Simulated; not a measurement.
# CH₄Ge+ (doublet): correlated methods under varied settings

What do other methods and options give for CH₄Ge+ (doublet) at this geometry, and how long do they take?

The runs use an electronic-structure code, Gaussian basis; the settings change from run to run.

16 further runs of the same task are left out: 5 that didn't finish, 11 set aside as unsound or not needed.

### 1 The geometry

The geometry is a PBE0/def2-TZVP stationary point (not a proven minimum) of the parent state, kept for this charge and spin. No spin-orbit coupling is included. The filled d shell of Ge may be among the frozen orbitals whatever the setting's name suggests; the logs give the count.

6 atoms, charge 1, spin multiplicity 2.

Atoms are counted from 1 here; the program's logs count them from 0.

Bond lengths: Ge1–C2 1.900 Å, Ge1–H3 1.541 Å, Ge1–H4 1.538 Å, Ge1–H5 1.538 Å, C2–H6 1.082 Å. Angles: C2–Ge1–H3 109.8°, C2–Ge1–H4 109.6°, C2–Ge1–H5 109.6°, H3–Ge1–H4 109.4°, H3–Ge1–H5 109.4°, H4–Ge1–H5 109.0°, Ge1–C2–H6 147.0°.

### 2 CASCI(3,2)/STO-3G

File in.yaml:

```yaml
crystal:
  periodic: [false, false, false]
  atoms:
    - {symbol: Ge, position_ang: [0.000000, 0.010692, 0.271396]}
    - {symbol: C, position_ang: [0.000000, -0.110084, -1.624423]}
    - {symbol: H, position_ang: [0.000001, 1.490409, 0.700986]}
    - {symbol: H, position_ang: [1.251558, -0.684470, 0.832348]}
    - {symbol: H, position_ang: [-1.251558, -0.684469, 0.832348]}
    - {symbol: H, position_ang: [0.000000, 0.419749, -2.567788]}
basis:
  gaussian: {orbitals: STO-3G}
total_charge: 1
magnetization: {spin_polarized: false, initial_magnetization: 1}
hamiltonian: {pseudopotentials: {relativity: scalar}}
correlation: {active_space: {window: {electrons: 3, orbitals: 2}, fixed_orbitals: true}}
output: {forces: true}
```

Run with:

```bash
$ dft run in.yaml --threads 1 --pin off --events-out ev --progress --plain --max-ram 2393MiB
```

Log:

```text
Functional definition: HF
  name "HF"
  cite "Fock, Z. Phys. 61, 126 (1930) doi:10.1007/BF01340294"
  parent pbe
  exchange = exact_x
  correlation = 0
296 factors; integrals over basis functions are off by at most 3.0e-5 eV
mean field evaluation 1: about -57358.9774 eV, gradient 1.1e1 eV
mean field evaluation 2: about -57358.9805 eV, gradient 1.1e1 eV
mean field evaluation 4: about -57359.8669 eV, gradient 1.0e0 eV
mean field evaluation 8: about -57359.8755 eV, gradient 4.3e-3 eV
mean field evaluation 16: about -57359.3854 eV, gradient 4.7e-6 eV
mean field evaluation 32: about -57359.8266 eV, gradient 2.4e0 eV
mean field -57359.87552352 eV, -2107.9365455694 hartree, gradient 5.3e-6 eV, S^2 0.750000; 6 other end points of the search recorded, 0 dependent functions left out
reference -57359.87552352 eV, -2107.9365455694 hartree; 21, 20 occupied and 6, 7 virtual orbitals, 296 factors
state -57359.87552352 eV, -2107.9365455694 hartree
the calculation of the forces begins
Total energy: -57359.87552352 eV, -2107.9365455694 hartree
Relativity: scalar
Atom 0 at     0.000000     0.010692     0.271396 Å, force     0.000001     0.430054     4.111455 eV/Å
Atom 1 at     0.000000    -0.110084    -1.624423 Å, force    -0.000000    -0.891200     1.000253 eV/Å
Atom 2 at     0.000001     1.490409     0.700986 Å, force    -0.000001    -1.734003    -1.062981 eV/Å
Atom 3 at     1.251558    -0.684470     0.832348 Å, force    -1.389575     0.687281    -1.238790 eV/Å
Atom 4 at    -1.251558    -0.684469     0.832348 Å, force     1.389575     0.687280    -1.238790 eV/Å
Atom 5 at     0.000000     0.419749    -2.567788 Å, force     0.000000     0.820587    -1.571149 eV/Å
Dipole moment:    -0.000000     0.014291    -0.978480 e Å
```

It took 0.75 s on 1 thread of Intel Xeon Platinum 8259CL at 2.50GHz, shared host.

From the report: 2 determinants; active occupations 2.00, 1.00. With so small a space the active step adds no correlation: the energy is the mean field's.

### 3 CCSD/cc-pVDZ

File in.yaml:

```yaml
crystal:
  periodic: [false, false, false]
  atoms:
    - {symbol: Ge, position_ang: [0.000000, 0.010692, 0.271396]}
    - {symbol: C, position_ang: [0.000000, -0.110084, -1.624423]}
    - {symbol: H, position_ang: [0.000001, 1.490409, 0.700986]}
    - {symbol: H, position_ang: [1.251558, -0.684470, 0.832348]}
    - {symbol: H, position_ang: [-1.251558, -0.684469, 0.832348]}
    - {symbol: H, position_ang: [0.000000, 0.419749, -2.567788]}
basis:
  gaussian: {orbitals: cc-pVDZ, fitting: {mean_field: def2-universal-jkfit}}
total_charge: 1
magnetization: {spin_polarized: true, initial_magnetization: 1}
hamiltonian: {xc: {name: B3LYP}, pseudopotentials: {relativity: scalar}}
correlation: {method: ccsd, electrons: outside_noble_gas}
scf: {omitted_lower_state_checks: [cluster_reference]}
```

The command is unchanged.

Log, cut to the lines that bear on the results:

```text
Functional definition: B3LYP
  name "B3LYP"
  cite "Stephens, Devlin, Chabalowski & Frisch, J. Phys. Chem. 98, 11623 (1994) doi:10.1021/j100096a001"
  cite "Becke, Phys. Rev. A 38, 3098 (1988) doi:10.1103/PhysRevA.38.3098"
  cite "Lee, Yang & Parr, Phys. Rev. B 37, 785 (1988) doi:10.1103/PhysRevB.37.785"
  cite "Vosko, Wilk & Nusair, Can. J. Phys. 58, 1200 (1980) doi:10.1139/p80-159"
[...]
413 factors; integrals over basis functions are off by at most 3.6e-1 eV
[...]
mean field -58073.60531306 eV, -2134.1656315515 hartree, gradient 2.3e-6 eV, S^2 0.760158; 2 other end points of the search recorded, 0 dependent functions left out
15 core orbitals not correlated: weight in the atoms' cores, before any rotation towards them, 0.998 or more for the frozen orbitals, at most 0.001 for the correlated occupied ones
reference -58019.96557994 eV, -2132.1944077175 hartree; 6, 5 occupied and 40, 41 virtual orbitals, 413 factors
second order -5.25970445 eV of doubles, -0.43871603 eV of singles
cycle   1  -6.09465269 eV  change   -4.1e-1 eV  update   1.1e-1
[...]
cycle  12  -6.49041072 eV  change    1.0e-5 eV  update   1.1e-5
Total energy: -58026.45599065 eV, -2132.4329259120 hartree
Relativity: scalar
Checks for a lower state left out: cluster_reference
```

Run time: 4.1 s. Hardware: 1 thread of Intel Xeon Platinum 8259CL at 2.50GHz, shared host.

From the report: ⟨S²⟩ of the determinant 0.760 (pure doublet: 0.75); correlation -6.4904 eV; T1 0.025; largest double amplitude 0.05. The orbitals are Kohn-Sham ones, so correlation energy and T1 don't compare with those on Hartree-Fock orbitals.

### 4 BCCD on UHF/STO-3G

Changes to in.yaml since step 3:

```diff
@@ -10,7 +10,6 @@
 basis:
-  gaussian: {orbitals: cc-pVDZ, fitting: {mean_field: def2-universal-jkfit}}
+  gaussian: {orbitals: STO-3G}
 total_charge: 1
 magnetization: {spin_polarized: true, initial_magnetization: 1}
-hamiltonian: {xc: {name: B3LYP}, pseudopotentials: {relativity: scalar}}
-correlation: {method: ccsd, electrons: outside_noble_gas}
-scf: {omitted_lower_state_checks: [cluster_reference]}
+hamiltonian: {pseudopotentials: {relativity: none}}
+correlation: {method: bccd, electrons: all}
```

Same command.

Log, cut to the lines that bear on the results:

```text
Functional definition: HF
  name "HF"
  cite "Fock, Z. Phys. 61, 126 (1930) doi:10.1007/BF01340294"
  parent pbe
[...]
295 factors; integrals over basis functions are off by at most 3.0e-5 eV
[...]
mean field -56902.44565616 eV, -2091.1263080008 hartree, gradient 1.0e-6 eV, S^2 0.757838; 6 other end points of the search recorded, 0 dependent functions left out
determinant -56902.44565616 eV, -2091.1263080008 hartree, with singles and doubles -56905.25714500 eV, -2091.2296283101 hartree
determinant -56902.00453027 eV, -2091.1100969236 hartree, with singles and doubles -56904.82806591 eV, -2091.2138599445 hartree
determinant -56902.44565616 eV, -2091.1263080008 hartree, with singles and doubles -56905.25833743 eV, -2091.2296721312 hartree
determinant -56902.00453027 eV, -2091.1100969236 hartree, with singles and doubles -56904.83172589 eV, -2091.2139944463 hartree
reference -56902.44565616 eV, -2091.1263080008 hartree; 21, 20 occupied and 6, 7 virtual orbitals, 295 factors
second order -1.88230463 eV of doubles, -0.00000000 eV of singles
cycle   1  -2.80565210 eV  change    7.0e-3 eV  update   9.3e-3
[...]
cycle   7  -2.80116737 eV  change    1.4e-6 eV  update   3.6e-5
Total energy: -56905.24682353 eV, -2091.2292490030 hartree
```

Run time: 4.3 s. Hardware: 1 thread of Intel Xeon Platinum 8259CL at 2.50GHz, shared host.

From the report: ⟨S²⟩ of the determinant 0.758 (pure doublet: 0.75); correlation -2.8012 eV; largest double amplitude 0.07.

### 5 CCSD on ROHF/def2-mTZVP

Changes to in.yaml since step 4:

```diff
@@ -10,6 +10,6 @@
 basis:
-  gaussian: {orbitals: STO-3G}
+  gaussian: {orbitals: def2-mTZVP}
 total_charge: 1
-magnetization: {spin_polarized: true, initial_magnetization: 1}
-hamiltonian: {pseudopotentials: {relativity: none}}
-correlation: {method: bccd, electrons: all}
+magnetization: {spin_polarized: false, initial_magnetization: 1}
+correlation: {method: ccsd, electrons: outside_noble_gas}
+output: {forces: true}
```

Launched as before.

Log, cut to the lines that bear on the results:

```text
Functional definition: HF
  name "HF"
  cite "Fock, Z. Phys. 61, 126 (1930) doi:10.1007/BF01340294"
  parent pbe
[...]
659 factors; integrals over basis functions are off by at most 1.1e-3 eV
[...]
mean field -57555.41957582 eV, -2115.1226569469 hartree, gradient 2.2e-6 eV, S^2 0.750000; 6 other end points of the search recorded, 0 dependent functions left out
[...]
determinant -57555.41957582 eV, -2115.1226569469 hartree, with singles and doubles -57560.88895326 eV, -2115.3236528604 hartree
determinant -57554.97257909 eV, -2115.1062301201 hartree, with singles and doubles -57560.51615813 eV, -2115.3099528921 hartree
determinant -57555.41957582 eV, -2115.1226569469 hartree, with singles and doubles -57560.89856562 eV, -2115.3240061082 hartree
determinant -57554.97257909 eV, -2115.1062301201 hartree, with singles and doubles -57560.52186990 eV, -2115.3101627959 hartree
[...]
reference -57555.41957582 eV, -2115.1226569469 hartree; 6, 5 occupied and 46, 47 virtual orbitals, 659 factors
second order -4.26597437 eV of doubles, -0.06265705 eV of singles
cycle   1  -5.47899040 eV  change   -6.0e-7 eV  update   3.7e-6
[...]
cycle   6  -5.47898954 eV  change   -3.5e-8 eV  update   1.5e-7
[...]
Total energy: -57560.89856536 eV, -2115.3240060986 hartree
Atom 0 at     0.000000     0.010692     0.271396 Å, force     0.000000     0.506019     2.414093 eV/Å
Atom 1 at     0.000000    -0.110084    -1.624423 Å, force    -0.000000    -0.192460    -0.881534 eV/Å
Atom 2 at     0.000001     1.490409     0.700986 Å, force     0.000000     0.169278    -0.354010 eV/Å
Atom 3 at     1.251558    -0.684470     0.832348 Å, force     0.248515    -0.280594    -0.362155 eV/Å
Atom 4 at    -1.251558    -0.684469     0.832348 Å, force    -0.248515    -0.280594    -0.362155 eV/Å
Atom 5 at     0.000000     0.419749    -2.567788 Å, force    -0.000000     0.078351    -0.454239 eV/Å
Dipole moment:    -0.000000     0.048703    -0.796210 e Å
```

Wall time 17 s (1 thread of Intel Xeon Platinum 8259CL at 2.50GHz, shared host); peak memory 0.25 GiB.

From the report: correlation -5.4790 eV; T1 0.038; largest double amplitude 0.06.

### 6 CCSD on ROHF/def2-mTZVP

Changes to in.yaml since step 5:

```diff
@@ -14,2 +14 @@
 correlation: {method: ccsd, electrons: outside_noble_gas}
-output: {forces: true}
```

Launched as before.

Log, cut to the lines that bear on the results:

```text
Functional definition: HF
  name "HF"
  cite "Fock, Z. Phys. 61, 126 (1930) doi:10.1007/BF01340294"
  parent pbe
[...]
659 factors; integrals over basis functions are off by at most 1.1e-3 eV
[...]
mean field -57555.41957582 eV, -2115.1226569469 hartree, gradient 2.2e-6 eV, S^2 0.750000; 6 other end points of the search recorded, 0 dependent functions left out
[...]
determinant -57555.41957582 eV, -2115.1226569469 hartree, with singles and doubles -57560.88895326 eV, -2115.3236528604 hartree
determinant -57554.97257909 eV, -2115.1062301201 hartree, with singles and doubles -57560.51615813 eV, -2115.3099528921 hartree
determinant -57555.41957582 eV, -2115.1226569469 hartree, with singles and doubles -57560.89856562 eV, -2115.3240061082 hartree
determinant -57554.97257909 eV, -2115.1062301201 hartree, with singles and doubles -57560.52186990 eV, -2115.3101627959 hartree
15 core orbitals not correlated: weight in the atoms' cores, before any rotation towards them, 0.998 or more for the frozen orbitals, at most 0.001 for the correlated occupied ones
reference -57555.41957582 eV, -2115.1226569469 hartree; 6, 5 occupied and 46, 47 virtual orbitals, 659 factors
second order -4.26597437 eV of doubles, -0.06265705 eV of singles
cycle   1  -5.47899040 eV  change   -6.0e-7 eV  update   3.7e-6
Total energy: -57560.89856622 eV, -2115.3240061302 hartree
```

Run time: 11 s. Hardware: 1 thread of Intel Xeon Platinum 8259CL at 2.50GHz, shared host.

From the report: correlation -5.4790 eV; T1 0.038; largest double amplitude 0.06.

### 7 CCSD on UHF/6-31G*

Changes to in.yaml since step 6:

```diff
@@ -10,5 +10,6 @@
 basis:
-  gaussian: {orbitals: def2-mTZVP}
+  gaussian: {orbitals: "6-31G*"}
 total_charge: 1
-magnetization: {spin_polarized: false, initial_magnetization: 1}
-correlation: {method: ccsd, electrons: outside_noble_gas}
+magnetization: {spin_polarized: true, initial_magnetization: 1}
+correlation: {method: ccsd, electrons: valence}
+output: {forces: true}
```

The command is unchanged.

Log, cut to the lines that bear on the results:

```text
Functional definition: HF
  name "HF"
  cite "Fock, Z. Phys. 61, 126 (1930) doi:10.1007/BF01340294"
  parent pbe
[...]
580 factors; integrals over basis functions are off by at most 6.3e-4 eV
[...]
mean field -57547.51095167 eV, -2114.8320203701 hartree, gradient 3.2e-6 eV, S^2 0.760124; 9 other end points of the search recorded, 0 dependent functions left out
determinant -57547.51095167 eV, -2114.8320203701 hartree, with singles and doubles -57557.00871030 eV, -2115.1810565617 hartree
determinant -57547.09778070 eV, -2114.8168366168 hartree, with singles and doubles -57556.61820781 eV, -2115.1667058599 hartree
determinant -57543.99876730 eV, -2114.7029499749 hartree, with singles and doubles -57553.52736664 eV, -2115.0531195422 hartree
determinant -57547.51095167 eV, -2114.8320203701 hartree, with singles and doubles -57557.00966673 eV, -2115.1810917100 hartree
[...]
reference -57547.51095167 eV, -2114.8320203701 hartree; 11, 10 occupied and 37, 38 virtual orbitals, 580 factors
second order -8.80464826 eV of doubles, -0.00000000 eV of singles
cycle   1  -9.49872324 eV  change   -8.2e-6 eV  update   2.9e-6
[...]
cycle   6  -9.49872114 eV  change   -4.2e-7 eV  update   1.1e-7
[...]
Total energy: -57557.00967281 eV, -2115.1810919336 hartree
Atom 0 at     0.000000     0.010692     0.271396 Å, force     0.000000     0.506275     2.196599 eV/Å
Atom 1 at     0.000000    -0.110084    -1.624423 Å, force    -0.000000    -0.256804    -0.560195 eV/Å
Atom 2 at     0.000001     1.490409     0.700986 Å, force     0.000000     0.158003    -0.354091 eV/Å
Atom 3 at     1.251558    -0.684470     0.832348 Å, force     0.226584    -0.275472    -0.370930 eV/Å
Atom 4 at    -1.251558    -0.684469     0.832348 Å, force    -0.226585    -0.275472    -0.370930 eV/Å
Atom 5 at     0.000000     0.419749    -2.567788 Å, force     0.000000     0.143471    -0.540452 eV/Å
Dipole moment:    -0.000000     0.046922    -0.793841 e Å
```

Run time: 25 s. Hardware: 1 thread of Intel Xeon Platinum 8259CL at 2.50GHz, shared host.

From the report: ⟨S²⟩ of the determinant 0.760 (pure doublet: 0.75); correlation -9.4987 eV; T1 0.026; largest double amplitude 0.06.

### 8 The runs in one table

| level | correlated | functions | energy (eV) | time |
| --- | --- | --- | --- | --- |
| CASCI(3,2)/STO-3G (relativity set) |  | 27 | -57359.8755 | 0.75 s |
| CCSD/cc-pVDZ (on B3LYP orbitals, relativity set) | outside noble gas | 61 | -58026.4560 | 4.1 s |
| BCCD on UHF/STO-3G | all | 27 | -56905.2468 | 4.3 s |
| CCSD on ROHF/def2-mTZVP | outside noble gas | 67 | -57560.8986 | 17 s |
| CCSD on ROHF/def2-mTZVP | outside noble gas | 67 | -57560.8986 | 11 s |
| CCSD on UHF/6-31G* | valence | 58 | -57557.0097 | 25 s |

### 9 Summary of results

| quantity | value |
| --- | --- |
| runs | 6 |
| quickest | CASCI(3,2)/STO-3G (relativity set), 0.75 s |
| slowest | CCSD on UHF/6-31G*, 25 s |

In words: Total energies in different bases, with other cores or another treatment of relativity can't be set against each other. CCSD on UHF/6-31G* took 33 times as long as CASCI(3,2)/STO-3G (relativity set); the jobs differ in more than the method.
